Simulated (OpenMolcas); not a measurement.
# Yb³⁺ among point charges: CASSCF levels and susceptibility

How does a field of 8 point charges split the states of Yb³⁺, and what χT follows?

Method: state-averaged CASSCF, spin-orbit coupling by RASSI with atomic mean-field integrals. Code: OpenMolcas 26.06.

## (1) Starting point

* Species: Yb³⁺ (ytterbium, Z = 70, 67 electrons)
* Basis: ANO-RCC-VDZP [7s6p4d2f1g], 68 functions
* Scalar Hamiltonian: DKH2, point nucleus
* Inactive shells: 1s 2s 2p 3s 3p 3d 4s 4p 4d 5s 5p
* Active space: 13 electrons in 7 orbitals (4f)
* Some configurations of this space: 4f13
* Orbitals: optimised for the highest spin of each parity, averaged over all roots

Outer shells as boxes (Hund's rule):

4f13
```
4f [↑↓][↑↓][↑↓][↑↓][↑↓][↑↓][↑ ]
```

The ion sits among 8 point charges of -0.5 e arranged as a square antiprism (D4d), 2.5 Å from the ion, with a polar angle of 52.1° against the regular 57.3°.

The work runs as a chain of OpenMolcas steps in one folder; each step below is one input file. Labels, J, g values, rates, χT and fits are worked out afterwards by a script from the matrices that RASSI stores.

## (2) Basis and integrals

File a.inp:

```
&GATEWAY
Coord
1

Yb 0.0 0.0 0.0
Basis=ANO-RCC-VDZP
Group=NoSym
NoMove
AngMom=0.0 0.0 0.0
AMFI
XField
8 Angstrom 0
1.823611 0.755364 1.534232 -0.500000
-0.755364 1.823611 1.534232 -0.500000
-1.823611 -0.755364 1.534232 -0.500000
0.755364 -1.823611 1.534232 -0.500000
1.823611 -0.755364 -1.534232 -0.500000
0.755364 1.823611 -1.534232 -0.500000
-1.823611 0.755364 -1.534232 -0.500000
-0.755364 -1.823611 -1.534232 -0.500000
&SEWARD
```

Launch:

```sh
$ OMP_NUM_THREADS=1 MOLCAS_MEM=2252 MOLCAS_PROJECT=a pymolcas a.inp > a.log
```

The log of the run:

```text
Basis set label: YB.ANO-RCC...7S6P4D2F1G.

      Electronic valence basis set:
      ------------------
      Associated Effective Charge  70.000000 au
      Associated Actual Charge     70.000000 au
      Nuclear Model: Point charge

      Shell  nPrim  nBasis  Cartesian Spherical Contaminant
         s      25       7        X
         p      22       6        X
         d      15       4                 X
         f      11       2                 X
         g       4       1                 X
                  Relativistic Douglas-Kroll-Hess integrals:
                    - DKH order of Hamiltonian: 2
                    - DKH order of Properties : 0
                  Atomic mean-field integrals
```

## (3) Reference wave functions, doublets, 7 roots

File a.inp:

```
&RASSCF
FileOrb=start.orb
Symmetry=1
Spin=2
nActEl=13 0 0
Inactive=27
Ras2=7
CIRoot=7 7 1
SDav=7
CIMx=300
Iter=120 100
PrWF=0.3
OrbListing=Nothing
MaxOrb=0
>>> COPY $Project.JobIph JOB001
```

start.orb holds the contracted functions of the basis, ordered by shell, or the orbitals of the step before.

The log of the run, shortened:

```text
[...]
      Number of active orbitals                  7
[...]
      Spin quantum number                      0.5
[...]
      Active orbitals                            7
[...]
      Number of CSFs                             7
      Number of root(s) required                 7
[...]
      Convergence after 27 iterations
[...]
      Natural orbitals and occupation numbers for root  1
      sym 1:   2.000000   2.000000   1.000000   2.000000   2.000000   2.000000   2.000000
      Natural orbitals and occupation numbers for root  2
      sym 1:   2.000000   2.000000   2.000000   2.000000   1.000000   2.000000   2.000000
      Natural orbitals and occupation numbers for root  3
      sym 1:   2.000000   2.000000   2.000000   2.000000   2.000000   1.000000   2.000000
::    RASSCF root number  1 Total energy: -14047.57082469
::    RASSCF root number  2 Total energy: -14047.57082469
::    RASSCF root number  3 Total energy: -14047.57082267
::    RASSCF root number  4 Total energy: -14047.57082266
::    RASSCF root number  5 Total energy: -14047.57078918
::    RASSCF root number  6 Total energy: -14047.57005569
::    RASSCF root number  7 Total energy: -14047.57005569
```

## (4) RASSI: spin-orbit coupling between the states

File a.inp:

```
&RASSI
NrOfJobIphs=1 7
1 2 3 4 5 6 7
IphNames
JOB001
EJob
SpinOrbit
DIPRint=1.0
SOCoupling=1000.0
Subsets=2
Property=9
'ANGMOM' 1 'ANGMOM' 2 'ANGMOM' 3 'MLTPL  1' 1 'MLTPL  1' 2 'MLTPL  1' 3
'AMFI' 1 'AMFI' 2 'AMFI' 3
SOProperty=3
'ANGMOM' 1 'ANGMOM' 2 'ANGMOM' 3
```

The log of the run, shortened:

```text
SPIN-FREE ENERGIES:
  (Shifted by EMIN (a.u.) =     -14047.5708246856)
 SF State       Relative EMIN(au)   Rel lowest level(eV)    D:o, cm**(-1)      L_eff
     1             0.0000000000        0.0000000000              0.0000         3.0
     2             0.0000000000        0.0000000000              0.0000         3.0
     3             0.0000020206        0.0000549842              0.4435         3.0
     4             0.0000020206        0.0000549842              0.4435         3.0
     5             0.0000355088        0.0009662437              7.7933         3.0
     6             0.0007689985        0.0209255144            168.7757         3.0
     7             0.0007689985        0.0209255144            168.7757         3.0
     Dipole printing threshold changed to   1.00000000E+00
[...]
Eigenvalues of complex Hamiltonian:
   -----------------------------------
  (Shifted by EMIN (a.u.) =     -14047.5708246856)
 SO State       Relative EMIN(au)   Rel lowest level(eV)    D:o, cm**(-1)     J-value
     1            -0.0205760518        0.0000000000              0.0000         3.2
     2            -0.0205760518        0.0000000000              0.0000         3.2
     3            -0.0205535219        0.0006130695              4.9447         3.5
     4            -0.0205535219        0.0006130695              4.9447         3.5
     5            -0.0204668339        0.0029719710             23.9706         2.6
     6            -0.0204668339        0.0029719710             23.9706         2.6
     7            -0.0197906529        0.0213717933            172.3751         1.4
     8            -0.0197906529        0.0213717933            172.3751         1.4
     9             0.0274393695        1.3065661759          10538.1669         2.1
    10             0.0274393695        1.3065661759          10538.1669         2.1
    11             0.0274476252        1.3067908240          10539.9788         2.5
[...]
```

These steps took 4.5 s in all on 1 thread, shared host.

States without spin-orbit coupling:

```
  state  degeneracy  E (cm-1)  free-ion L (%)
doublet           2         0         F (100)
doublet           2         0         F (100)
doublet           1         8         F (100)
doublet           2       169         F (100)
```

With spin-orbit coupling:

| E (cm-1) | Degeneracy | 2S+1 | J | abs mJ (%) | g |
| --- | --- | --- | --- | --- | --- |
| 0.0 | 2 | 2 | 3.50 | 3/2 (100) | 0.00 0.00 3.43 |
| 4.9 | 2 | 2 | 3.50 | 1/2 (100) | 1.14 4.57 4.57 |
| 24.0 | 2 | 2 | 3.50 | 5/2 (100) | 0.00 0.00 5.72 |
| 172.4 | 2 | 2 | 3.50 | 7/2 (100) | 0.00 0.00 8.00 |
| 10538 | 2 | 2 | 2.50 | 3/2 (100) | 0.00 0.00 2.57 |
| 10540 | 2 | 2 | 2.50 | 1/2 (100) | 0.86 2.57 2.57 |
| 10678 | 2 | 2 | 2.50 | 5/2 (100) | 0.00 0.00 4.28 |

Principal g values are given for doublets only; a zero marks a field direction without first-order Zeeman splitting.

Powder χT (cm³ K/mol): 1.16 at 2 K, 1.84 at 5 K, 2.21 at 10 K, 2.40 at 20 K, 2.48 at 50 K, 2.53 at 100 K, 2.55 at 150 K, 2.56 at 200 K, 2.56 at 250 K, 2.57 at 300 K.

Stevens parameters of the J = 7/2 multiplet, 172 cm⁻¹ wide (cm⁻¹): B20 = 4.785e+00, B40 = 5.084e-02, B60 = 1.671e-04.

## (5) Results

| quantity | value |
| --- | --- |
| method | CASSCF |
| spin-free ground state | doublet, 2-fold in its orbital part |
| first state of the same spin within the active space | doublet at 0.443 cm⁻¹ |
| lowest level | 2-fold, g = 0.00, 0.00, 3.43 |
| next level | 4.9 cm⁻¹ |
| χT at 300 K | 2.57 cm³ K/mol |
| effective moment at 300 K | 4.53 μB |

The spin-free ground state (doublet) comes to 100 % from free-ion F terms and keeps the highest spin of the shell. This is an electrostatic model: the charges have no orbitals.
